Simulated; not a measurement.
# A point defect in SrO: Rb on a Sr site

A defect calculation: Rb on a Sr site in SrO, supercell of 32 sites, in the charges +1, 0, -1.

Program: an electronic-structure code. Level of theory: DFT PBE, scalar-relativistic, plane waves, PAW. These are calculated values, not measurements.

3 further runs of the same task are left out: 3 set aside as unsound or not needed.

**1. The starting structure**

The structure is cubic, space group Fm-3m (No. 225). Conventional cell: a = 5.195 Å, b = 5.195 Å, c = 5.195 Å, α = 90.00°, β = 90.00°, γ = 90.00°. Sr (site symmetry m-3m) is surrounded by 6 O at 2.60 Å. Around O (site symmetry m-3m) lie 6 Sr at 2.60 Å.

Structure file:

```
CELL_PARAMETERS angstrom
0.00000 2.59745 2.59745
2.59745 0.00000 2.59745
2.59745 2.59745 0.00000
ATOMIC_POSITIONS crystal
Sr 0.50000 0.50000 0.50000
O 0.00000 0.00000 0.00000
```

It goes back to an entry of the Materials Project.

This cell was relaxed beforehand with the same method: volume 17.52 Å³/atom, gap on the mesh 3.33 eV.

The host's static dielectric tensor, from an earlier linear-response run, has a mean of 20.97.

The perfect supercell (rows -3 1 1; 1 -3 1; 1 1 1 in vectors of this cell) comes from an earlier run at this level (32 atoms, E(σ→0) -65834.0520 eV, gap 3.67 eV on its own mesh).

**2. Setting up the defect**

The atom at (0.750, 0.250, 0.500) of the supercell is replaced. The other atoms start on their ideal sites. Its neighbours are 6 O at 2.60 Å.

**3. Relaxing the defect, charge 0**

The input, input.yaml:

```yaml
crystal:
  lattice:
    - [5.194904041, -5.194904041, -5.194904041]
    - [-5.194904041, 5.194904041, -5.194904041]
    - [5.194904041, 5.194904041, 5.194904041]
  atoms:
    - { symbol: Rb, position: [0.75, 0.25, 0.5], spin: 0.143 }
    - { symbol: Sr, position: [0.75, 0.0, 0.75] }
    - { symbol: Sr, position: [0.5, 0.5, 0.5] }
    - { symbol: Sr, position: [0.75, 0.75, 0.0] }
    - { symbol: Sr, position: [0.5, 0.25, 0.75] }
    - { symbol: Sr, position: [0.75, 0.5, 0.25] }
    - { symbol: Sr, position: [0.5, 0.0, 0.0] }
    - { symbol: Sr, position: [0.25, 0.75, 0.5] }
    - { symbol: Sr, position: [0.25, 0.5, 0.75] }
    - { symbol: Sr, position: [0.5, 0.75, 0.25] }
    - { symbol: Sr, position: [0.0, 0.0, 0.5] }
    - { symbol: Sr, position: [0.25, 0.25, 0.0] }
    - { symbol: Sr, position: [0.25, 0.0, 0.25] }
    - { symbol: Sr, position: [0.0, 0.75, 0.75] }
    - { symbol: Sr, position: [0.0, 0.5, 0.0] }
    - { symbol: Sr, position: [0.0, 0.25, 0.25] }
    - { symbol: O, position: [0.0, 0.25, 0.75], spin: 0.143 }
    - { symbol: O, position: [0.0, 0.0, 0.0] }
    - { symbol: O, position: [0.75, 0.5, 0.75], spin: 0.143 }
    - { symbol: O, position: [0.0, 0.75, 0.25] }
    - { symbol: O, position: [0.75, 0.25, 0.0] }
    - { symbol: O, position: [0.0, 0.5, 0.5], spin: 0.143 }
    - { symbol: O, position: [0.75, 0.0, 0.25], spin: 0.143 }
    - { symbol: O, position: [0.5, 0.75, 0.75] }
    - { symbol: O, position: [0.5, 0.5, 0.0] }
    - { symbol: O, position: [0.75, 0.75, 0.5] }
    - { symbol: O, position: [0.25, 0.0, 0.75] }
    - { symbol: O, position: [0.5, 0.25, 0.25], spin: 0.143 }
    - { symbol: O, position: [0.5, 0.0, 0.5], spin: 0.143 }
    - { symbol: O, position: [0.25, 0.75, 0.0] }
    - { symbol: O, position: [0.25, 0.5, 0.25] }
    - { symbol: O, position: [0.25, 0.25, 0.5] }
  host:
    lattice:
      - [0.0, 2.5974520205, 2.5974520205]
      - [2.5974520205, 0.0, 2.5974520205]
      - [2.5974520205, 2.5974520205, 0.0]
    atoms:
      - { symbol: Sr, position: [0.5, 0.5, 0.5] }
      - { symbol: O, position: [0.0, 0.0, 0.0] }
basis:
  ecutwfc: 420
  xc_grid: 2
kpoints:
  mp_grid: { grid: [2, 2, 2], shift: [0.5, 0.5, 0.5] }
hamiltonian:
  xc: pbe
scf:
  occupations: { method: gaussian, width: 0.01 }
output:
  forces: true
  stress: false
  eigenvalues: true
  populations: true
  charged_corrections:
    defect_position: [0.75, 0.25, 0.5]
    epsilon: [[20.9683, 0.0, 0.0], [0.0, 20.9683, 0.0], [0.0, 0.0, 20.9683]]
  write_density: true
  write_potential: true
  elf: true
  volumetric_format: npy
magnetization:
  spin_polarized: true
relax:
  adjacent_minimum: "off"
  f_tol: 0.025
  max_steps: 45
```

Started as:

```
$ dft run input.yaml --threads 4 --pin off --max-ram 6144MiB --backend cpu --events-out ev --progress --plain --runs-dir out
```

The program printed, cut to the lines that bear on the results:

```text
Warning: RAYON_NUM_THREADS=4 ignored (pool sized by the plan → 4); use --threads N
[...]
Pseudopotentials: kind: paw
Pseudopotential: Rb, paw, valence charge 9, recommended cutoff 420 eV (normal), Rb.paw
Pseudopotential: Sr, paw, valence charge 10, recommended cutoff 420 eV (normal), Sr.paw
Pseudopotential: O, paw, valence charge 6, recommended cutoff 420 eV (normal), O.paw
Functional definition: PBE
[...]
Crystal: 32 atoms, lattice volume = 560.780 Å³
Basis set: ecut = 420 eV, 10889 PW (Γ), exchange–correlation on 128×128×128 points (8 copies of the dense FFT grid, shifted against one another)
Bands: 161, of which v1, the nominal top of the filled ones, is band 128 counted from 1 (127 counted from 0)
[...]
spin-set hold released at iteration 7 (site moments contracting): the magnetisation degrees of freedom join the quasi-Newton model from the next iteration; the mixer history was flushed
[...]
relax step   1: F+E_penalty+E_count = -65552.01742113 eV  Δ(F+E_penalty+E_count) = +0.000e0 eV  max|allowed force component| = 1.265e0 eV/Å  Δτ_max = 0.0000 Å  (12 SCF iters, dr2 threshold 1.56e-5 eV, accepted)
[...]
Starting moments: Σ|m| = 1.001 μB on 7 of 32 sites; this step starts from the density that it was given
[...]
spin=Collinear: Resta preconditioning applied to the charge; magnetization (m = ρ↑ − ρ↓) channel mixes plain (no charge-response kernel on spin).
[...]
SCF iter   8: F=-65552.491408 eV  HF=-65552.491449 eV  |F-HF|=4.09e-5  |Δ(HF+E_count)|=   1.43e-5  Δρ=8.64e-5 (↑1.76e-5 ↓8.64e-5)  dr2=5.86e-5  dr2_m=9.91e-6  M=1.000 μB ∫|m|=1.124 μB  β_m=0.70  ethr=3.92e-8  ⟨swp⟩=18.8  Hψ=6145  notcnv=0
[...]
```

**4. The output, continued: Rb on a Sr site (b), charge +0, atoms relaxed at the host's cell**

Output, continued, cut to the lines that bear on the results:

```text
SCF iter   9: F=-65552.491447 eV  HF=-65552.491453 eV  |F-HF|=5.77e-6  |Δ(HF+E_count)|=   3.51e-6  Δρ=2.98e-5 (↑7.30e-6 ↓2.98e-5)  dr2=7.44e-6  dr2_m=1.06e-6  M=1.000 μB ∫|m|=1.124 μB  β_m=0.61  ethr=2.30e-8  ⟨swp⟩=11.0  Hψ=5011  notcnv=0
[...]
  atom   1  Rb     0.00000000     0.00000000    -0.00000000
  atom   2  Sr     0.00377186    -0.00000000     0.00377186
  atom   3  Sr    -0.00377186     0.00377186     0.00000000
  atom   4  Sr    -0.00000000    -0.00000000    -0.00000000
  atom   5  Sr     0.00000000     0.00377186     0.00377186
  atom   6  Sr    -0.00377186     0.00000000    -0.00377186
  atom   7  Sr    -0.00377186    -0.00377186    -0.00000000
  atom   8  Sr    -0.00000000     0.00000000     0.00000000
[...]
--- Band table (eV) ---
[...]
```

**5. The output, continued: Rb on a Sr site (b), charge +0, atoms relaxed at the host's cell**

The log, continued:

```text
  k-point 1 ↑: bands = ["-24.9019", "-24.8604", "-24.8604", "-24.8357", "-24.8326", "-24.8312", "-24.8312", "-24.8312", "-24.8100", "-24.8048", "-24.8048", "-24.7946", "-24.4165", "-24.4162", "-24.4133", "-17.1751", "-8.8880", "-8.8513", "-8.8504", "-8.8504", "-8.5437", "-8.5280", "-8.4873", "-8.4802", "-8.4802", "-8.4453", "-8.4453", "-8.4116", "-8.0965", "-7.9949", "-7.9597", "-7.9035", "-7.3381", "-7.3381", "-7.1675", "-7.1601", "-7.0510", "-7.0510", "-6.9807", "-6.9807", "-6.8895", "-6.8895", "-6.8580", "-6.8460", "-6.8405", "-6.8264", "-6.8211", "-6.8103", "-6.8103", "-6.7951", "-6.7951", "-6.6970", "-6.6922", "-6.6657", "-6.6602", "-6.6602", "-6.5730", "-6.5440", "-6.5440", "-6.5264", "-6.5031", "-6.5031", "-6.4260", "-6.3541", "-6.2221", "-5.9773", "-5.9148", "-5.9095", "-5.9095", "-5.8395", "-5.7875", "-5.7665", "-5.7665", "-5.6039", "-5.5238", "-5.5092", "-5.5092", "-1.3952", "-1.3736", "-1.3736", "5.6502", "5.6565", "5.6565", "5.7194", "6.0634", "6.0704", "6.0704", "6.0771", "6.1389", "6.1669", "6.1669", "6.2357", "6.4399", "6.4582", "6.4604", "6.4604", "6.5646", "6.6085", "6.6085", "6.6191", "6.6858", "6.6921", "6.7229", "6.7463", "6.7463", "6.7864", "6.8244", "6.8244", "6.8459", "6.8745", "6.8961", "6.9174", "6.9770", "7.0134", "7.0134", "7.0487", "7.0651", "7.0651", "7.1920", "7.2110", "7.2110", "7.2218", "7.2465", "7.2465", "7.3516", "7.3516", "7.4186", "7.4186", "11.2545", "11.7385", "11.7385", "12.1702", "12.5532", "12.5591", "12.8027", "12.8027", "13.1752", "13.6304", "13.6304", "13.6644", "13.7619", "13.7798", "13.7871", "13.8695", "13.8963", "13.8963", "13.9553", "13.9553", "13.9580", "14.0010", "14.0010", "14.0542", "14.0687", "14.4549", "14.4549", "14.6373", "14.8858", "14.8858", "14.8945", "14.9298", "15.6104"]
  k-point 0 ↓: bands = ["-24.8758", "-24.8758", "-24.8758", "-24.8717", "-24.8146", "-24.8146", "-24.8146", "-24.8145", "-24.8145", "-24.8131", "-24.8131", "-24.8131", "-24.4077", "-24.4077", "-24.4077", "-17.1482", "-8.6326", "-8.6326", "-8.5311", "-8.5266", "-8.5266", "-8.5266", "-8.4759", "-8.4528", "-8.4528", "-8.4528", "-8.4104", "-8.4104", "-8.4104", "-8.2741", "-8.2741", "-8.2741", "-7.0146", "-7.0146", "-7.0122", "-7.0122", "-7.0122", "-7.0079", "-7.0079", "-7.0079", "-6.9233", "-6.8293", "-6.8293", "-6.8293", "-6.8083", "-6.7813", "-6.7813", "-6.7690", "-6.7690", "-6.7690", "-6.7462", "-6.7462", "-6.7462", "-6.6655", "-6.6655", "-6.6655", "-6.5591", "-6.5591", "-6.4892", "-6.4892", "-6.4892", "-6.2243", "-6.2243", "-6.2243", "-5.9855", "-5.9855", "-5.9855", "-5.9758", "-5.8829", "-5.8829", "-5.8829", "-5.7715", "-5.7715", "-5.7715", "-5.6320", "-5.6320", "-5.5386", "-1.3696", "-1.3696", "-1.3696", "6.2643", "6.2643", "6.2643", "6.2681", "6.2681", "6.2681", "6.2992", "6.3273", "6.3273", "6.3273", "6.3490", "6.3490", "6.4468", "6.4468", "6.4468", "6.7343", "6.7343", "6.7343", "6.7580", "6.7580", "6.7580", "6.7756", "6.8405", "6.8405", "6.8520", "6.8809", "6.8809", "6.8809", "6.8917", "6.8917", "6.8917", "6.9123", "6.9123", "6.9123", "6.9298", "6.9298", "6.9471", "6.9471", "6.9471", "6.9600", "7.0036", "7.0036", "7.0036", "7.0099", "7.0099", "7.0099", "7.3164", "7.3164", "12.5295", "12.5426", "12.5426", "12.5426", "12.5489", "12.5489", "12.6642", "12.6642", "12.6642", "12.7202", "12.7202", "12.7202", "13.4101", "13.5235", "13.5235", "13.5235", "13.7183", "13.7183", "13.7183", "13.7195", "14.7799", "14.7799", "14.7799", "14.8260", "14.8260", "14.9529", "15.0318", "15.0318", "15.0318", "15.0346", "15.0346", "15.0891", "15.0891"]
  k-point 1 ↓: bands = ["-24.9028", "-24.8614", "-24.8614", "-24.8368", "-24.8336", "-24.8323", "-24.8323", "-24.8323", "-24.8110", "-24.8059", "-24.8059", "-24.7957", "-24.4088", "-24.4085", "-24.4057", "-17.1482", "-8.8517", "-8.8106", "-8.7709", "-8.7709", "-8.4798", "-8.4798", "-8.4666", "-8.4196", "-8.4104", "-8.3975", "-8.3814", "-8.3814", "-8.0526", "-7.9250", "-7.9212", "-7.8013", "-7.3386", "-7.3386", "-7.1686", "-7.1612", "-7.0516", "-7.0516", "-6.9816", "-6.9816", "-6.8860", "-6.8860", "-6.8591", "-6.8472", "-6.8402", "-6.8274", "-6.8212", "-6.8112", "-6.8112", "-6.7956", "-6.7956", "-6.6979", "-6.6937", "-6.6566", "-6.6566", "-6.6262", "-6.5650", "-6.5409", "-6.5409", "-6.5247", "-6.4997", "-6.4997", "-6.3842", "-6.3364", "-6.1833", "-5.9363", "-5.9098", "-5.9098", "-5.8731", "-5.7875", "-5.7727", "-5.7111", "-5.7111", "-5.6044", "-5.4678", "-5.4678", "-5.4538", "-1.3695", "-1.3484", "-1.3484", "5.6792", "5.6792", "5.6859", "5.8650", "6.1142", "6.1142", "6.1192", "6.1316", "6.2104", "6.2104", "6.2850", "6.4176", "6.4886", "6.4886", "6.4982", "6.6223", "6.6479", "6.6785", "6.6785", "6.6942", "6.7567", "6.7635", "6.7635", "6.7711", "6.8054", "6.8505", "6.8505", "6.8873", "6.9152", "6.9345", "6.9630", "7.0016", "7.0422", "7.0422", "7.0630", "7.1114", "7.1114", "7.1970", "7.2065", "7.2569", "7.2837", "7.2837", "7.3552", "7.3552", "7.4374", "7.4374", "7.6206", "7.6206", "11.2521", "11.7420", "11.7420", "12.1844", "12.5509", "12.5570", "12.8103", "12.8103", "13.1741", "13.6467", "13.6467", "13.7406", "13.7793", "13.7833", "13.7894", "13.8722", "13.9036", "13.9036", "13.9650", "13.9650", "13.9662", "14.0048", "14.0048", "14.0684", "14.0931", "14.4565", "14.4565", "14.6466", "14.8895", "14.8895", "14.9163", "14.9322", "15.6187"]
--- Relaxed structure (4 steps of the walk, 4 accepted, 0 SCFs on fresh bases) ---
  F+E_penalty+E_count = -65552.60772987 eV   max|allowed force component| = 9.718e-3 eV/Å
  atoms:
    - { symbol: Rb, position: [0.7499999999999998, 0.25, 0.4999999999999999] }
    - { symbol: Sr, position: [0.7499999999999999, -0.0007252097427867958, 0.7507252097427867] }
    - { symbol: Sr, position: [0.49927479025721316, 0.5007252097427868, 0.5] }
    - { symbol: Sr, position: [0.7499999999999999, 0.7499999999999999, -3.1044860864489434e-19] }
    - { symbol: Sr, position: [0.49927479025721316, 0.24999999999999992, 0.7507252097427867] }
    - { symbol: Sr, position: [0.7499999999999998, 0.5007252097427867, 0.24927479025721316] }
    - { symbol: Sr, position: [0.49927479025721316, -0.0007252097427868087, -0.0014504194855735897] }
    - { symbol: Sr, position: [0.25, 0.7499999999999998, 0.4999999999999999] }
    - { symbol: Sr, position: [0.2514504194855735, 0.5007252097427868, 0.7507252097427867] }
    - { symbol: Sr, position: [0.49927479025721305, 0.7485495805144262, 0.24927479025721316] }
    - { symbol: Sr, position: [0.0007252097427868087, -0.000725209742786781, 0.5] }
    - { symbol: Sr, position: [0.24999999999999997, 0.24999999999999997, -3.1044860864489405e-19] }
    - { symbol: Sr, position: [0.24854958051442638, -0.0007252097427867958, 0.2492747902572132] }
    - { symbol: Sr, position: [0.0007252097427867955, 0.7514504194855735, 0.7507252097427867] }
    - { symbol: Sr, position: [0.000725209742786781, 0.5007252097427868, 0.0014504194855735897] }
    - { symbol: Sr, position: [0.0007252097427867956, 0.25, 0.2492747902572132] }
    - { symbol: O, position: [0.015103403723530612, 0.25, 0.7651034037235305] }
    - { symbol: O, position: [-2.9479573762078177e-19, -3.130574204822461e-19, -3.10448608644894e-19] }
    - { symbol: O, position: [0.7499999999999998, 0.5151034037235305, 0.7651034037235305] }
    - { symbol: O, position: [0.0, 0.7499999999999999, 0.25] }
    - { symbol: O, position: [0.7499999999999999, 0.25, 0.0] }
    - { symbol: O, position: [0.015103403723530608, 0.5151034037235306, 0.49999999999999994] }
    - { symbol: O, position: [0.7499999999999999, -0.015103403723530612, 0.23489659627646942] }
    - { symbol: O, position: [0.4999999999999999, 0.7499999999999998, 0.7499999999999998] }
    - { symbol: O, position: [0.49999999999999994, 0.49999999999999994, -3.1044860864489405e-19] }
    - { symbol: O, position: [0.7499999999999998, 0.7499999999999998, 0.49999999999999994] }
    - { symbol: O, position: [0.25, 0.0, 0.7499999999999999] }
    - { symbol: O, position: [0.4848965962764693, 0.24999999999999992, 0.2348965962764694] }
    - { symbol: O, position: [0.48489659627646936, -0.015103403723530605, 0.49999999999999994] }
    - { symbol: O, position: [0.25, 0.7499999999999999, 0.0] }
    - { symbol: O, position: [0.24999999999999992, 0.4999999999999999, 0.24999999999999997] }
    - { symbol: O, position: [0.24999999999999997, 0.24999999999999997, 0.49999999999999994] }
--- Löwdin populations: 32 sites ---
  site symbol       q [e]    m [muB]
     0     Rb      8.2405     0.0108
     1     Sr      8.3424    -0.0014
     2     Sr      8.3424    -0.0014
     3     Sr      8.3388     0.0023
     4     Sr      8.3424    -0.0014
     5     Sr      8.3424    -0.0014
     6     Sr      8.3424    -0.0014
     7     Sr      8.3388     0.0023
     8     Sr      8.3424    -0.0014
     9     Sr      8.3424    -0.0014
    10     Sr      8.3424    -0.0014
    11     Sr      8.3388     0.0023
    12     Sr      8.3424    -0.0014
    13     Sr      8.3424    -0.0014
    14     Sr      8.3424    -0.0014
    15     Sr      8.3424    -0.0014
    16      O      7.2679     0.1555
    17      O      7.3313     0.0174
    18      O      7.2679     0.1555
    19      O      7.3313     0.0174
    20      O      7.3416     0.0001
    21      O      7.2679     0.1555
    22      O      7.2679     0.1555
    23      O      7.3313     0.0174
    24      O      7.3313     0.0174
    25      O      7.3416     0.0001
    26      O      7.3313     0.0174
    27      O      7.2679     0.1555
    28      O      7.2679     0.1555
    29      O      7.3416     0.0001
    30      O      7.3313     0.0174
    31      O      7.3416     0.0001
  spilling = 0.018323 (of n_electrons = 255.000000)
```

Wall time 56 s (4 threads of Arm Neoverse V2, shared host); peak memory 1.8 GiB.

Step by step:

| step | energy from step 1 (eV/cell) | largest force component (eV/Å) |
| --- | --- | --- |
| 1 | 0.0000 | 1.2649 |
| 2 | -0.4740 | 0.4485 |
| 3 | -0.5879 | 0.0447 |
| 4 | -0.5903 | 0.0097 |

Step 1 is the start.

The largest move, 0.16 Å, is shared by several atoms, O22 among them.

The cell's moment is 1.00 μB; within the atoms' spheres the largest parts sit on O22 (0.14), O23 (0.14), O29 (0.14), O28 (0.14), O17 (0.14), O19 (0.14).

For the maps the cell is shifted so that the defect's site lies at its middle.

Density in a lattice plane of the grid's cell (edges 9.00 and 9.00 Å, at 0.494 of the third edge), which holds Rb and Sr and O.

Ten even steps from '0' (0.02 e/Å³) to '9' (7.20 e/Å³):
```
321000000014520000000023
100000000000000000000001
000000111000000000011000
000002332000000001573000
000013232000000003872000
000023320000000001320000
000001100000000000000000
000000000000111000000000
441000000002222000000001
961000000012122000000015
520000000012221000000013
000000000001100000000000
000000000000000000111000
000001320000000002332000
000016950000000013232000
000026620000000023331000
000001100000000001100000
111000000000000000000000
332000000001441000000002
132000000015971000000013
```
Columns run along the first of these edges and rows up along the second, over one cell in 24 and 20 even steps from the bottom left corner. Atoms in the plane (fractional): Rb at (0.51, 0.50), Sr at (0.25, 0.75), Sr at (0.01, 0.00), Sr at (0.76, 0.25), O at (0.77, 0.77), O at (0.51, 0.00), O at (0.24, 0.23), O at (0.01, 0.50).

ELF in the same plane.

Ten even steps from '0' (0.01) to '9' (0.86):
```
798100001589897300000498
961000121158863001442169
100005998213410016898311
000079889700000169879730
000496049600000489569730
000598798100000279998400
331169971000342026762001
886201100027999501210016
889620000289779820000279
379720000796049810001598
897300001798799400001589
872000110389983000011158
310015763024410005997213
000279998300000079779700
002697489510000497049600
002697797200000598798100
111279973001331179961000
897224420026886212100005
779600000269889610000069
049600001698379720000497
```
Columns run along the first of these edges and rows up along the second, over one cell in 24 and 20 even steps from the bottom left corner. Atoms in the plane (fractional): Rb at (0.51, 0.50), Sr at (0.25, 0.75), Sr at (0.01, 0.00), Sr at (0.76, 0.25), O at (0.77, 0.77), O at (0.51, 0.00), O at (0.24, 0.23), O at (0.01, 0.50).

Both are smooth fields of the valence electrons: close to the nuclei they are not physical.

Spin density (up less down) in a lattice plane of the grid's cell (edges 9.00 and 9.00 Å, at 0.494 of the third edge), which holds Rb and Sr and O.

Ten even steps from '0' (0.00 e/Å³) to '9' (0.30 e/Å³):
```
000000000000000000000000
000000000000000000000000
000000000000000000011000
000000000000000000194000
000000000000000003820000
000000000000000003300000
000000000000000000000000
000000000000000000000000
000000000000000000000000
000000000000000000000000
000000000000000000000000
000000000000000000000000
000000000000000000000000
000000231000000000000000
000001750000000000000000
000039200000000000000000
000011000000000000000000
000000000000000000000000
000000000000000000000000
000000000000000000000000
```
Columns run along the first of these edges and rows up along the second, over one cell in 24 and 20 even steps from the bottom left corner. Atoms in the plane (fractional): Rb at (0.51, 0.50), Sr at (0.25, 0.75), Sr at (0.01, 0.00), Sr at (0.76, 0.25), O at (0.77, 0.77), O at (0.51, 0.00), O at (0.24, 0.23), O at (0.01, 0.50).

The highest ELF values outside the cores: 0.84 in the shell around O, 0.6 Å from O.

(Part 1 of 3 ends here.)
